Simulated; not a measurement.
# Ti3WC4: a trial structure relaxed, part 4 of 4

Aim: relax Ti3WC4 from this start, structure listed in a database for this formula (R-3m, No. 166), and see where it ends.

DFT PBEsol, scalar-relativistic, plane waves, PAW.

## Step 5: Changing settings: xc_grid 3, mixing.algorithm anderson, mixing.beta 0.2

input.yaml

```yaml
crystal:
  lattice:
    - [1.5189869205, 0.8769875075, 9.969794101]
    - [-1.5189869205, 0.8769875075, 9.969794101]
    - [0.0, -1.7539750149, 9.969794101]
  atoms:
    - { symbol: Ti, position: [0.7507140038, 0.7507140038, 0.7507140038] }
    - { symbol: Ti, position: [0.5, 0.5, 0.5] }
    - { symbol: Ti, position: [0.2492859962, 0.2492859962, 0.2492859962] }
    - { symbol: W, position: [0.0, 0.0, 0.0] }
    - { symbol: C, position: [0.8749688238, 0.8749688238, 0.8749688238] }
    - { symbol: C, position: [0.6247895851, 0.6247895851, 0.6247895851] }
    - { symbol: C, position: [0.3752104149, 0.3752104149, 0.3752104149] }
    - { symbol: C, position: [0.1250311762, 0.1250311762, 0.1250311762] }
basis:
  ecutwfc: 420
  xc_grid: 3
kpoints:
  mp_grid: { grid: [12, 12, 12] }
hamiltonian:
  xc: pbesol
scf:
  occupations: { method: gaussian, width: 0.1 }
  mixing: { algorithm: anderson, beta: 0.2 }
output:
  forces: true
  eigenvalues: true
  stress: true
```

Launch:

```sh
$ dft run input.yaml --threads 1 --pin off --max-ram 2560MiB --backend cpu --events-out ev --progress --plain --runs-dir out
```

The log of the run, cut to the lines that bear on the results:

```text
Warning: RAYON_NUM_THREADS=1 ignored (pool sized by the plan → 1); use --threads N
[...]
Pseudopotentials: kind: paw
Pseudopotential: Ti, paw, valence charge 12, recommended cutoff 420 eV (normal), Ti.paw
Pseudopotential: W, paw, valence charge 14, recommended cutoff 420 eV (normal), W.paw
Pseudopotential: C, paw, valence charge 4, recommended cutoff 420 eV (normal), C.paw
Functional definition: PBEsol
[...]
Crystal: 8 atoms, lattice volume = 79.687 Å³
[...]
  atom   5  C     -0.00000000     0.00000000     0.00039780
  atom   6  C      0.00000000    -0.00000000    -0.00043958
  atom   7  C      0.00000000     0.00000000     0.00043958
  atom   8  C      0.00000000    -0.00000000    -0.00039780
[...]
--- Stress (GPa, compression-positive) ---
       -0.009385       0.000000       0.000000
        0.000000      -0.009385       0.000000
        0.000000       0.000000      -0.008318
  P = ⅓ Tr σ = -0.0090 GPa (-0.090 kbar)
--- Band table (eV; the first three rows and the last of 189) ---
[...]
```

Wall time 34 s (1 thread of Arm Neoverse V2, shared host); peak memory 0.71 GiB.

```
    run     ending  energy change  pressure (GPa)  gap (eV)  force (eV/Å)  cycles     time
 step 4  converged              0             0.0      0.00          0.00       -  2.9 min
variant  converged   0.0 meV/atom             0.0      0.00          0.00      11     34 s
```

Changing the numerical grids and mixing hardly moves the energy: 0.0 meV/atom.

## Step 6: Results

The summary covers parts 1 to 4. Changes of volume or cell count from the first structure of part 1.

Formation energies count from the elements, computed with the same settings in runs not shown here.

| quantity | value |
| --- | --- |
| cell (conventional) | a = 3.038 Å, b = 3.038 Å, c = 29.909 Å, α = 90.00°, β = 90.00°, γ = 120.00° |
| space group | R-3m (No. 166) |
| volume | 9.96 Å³/atom |
| gap on the mesh | none (metal) |
| formation energy from the elements | -0.720 eV/atom |

The space group stayed R-3m, and from the first guess the volume went from 10.26 to 9.96 Å³/atom. With -0.72 eV/atom it lies under the elements, which doesn't yet make it stable against other compounds of them. The runs treat W without spin-orbit coupling.
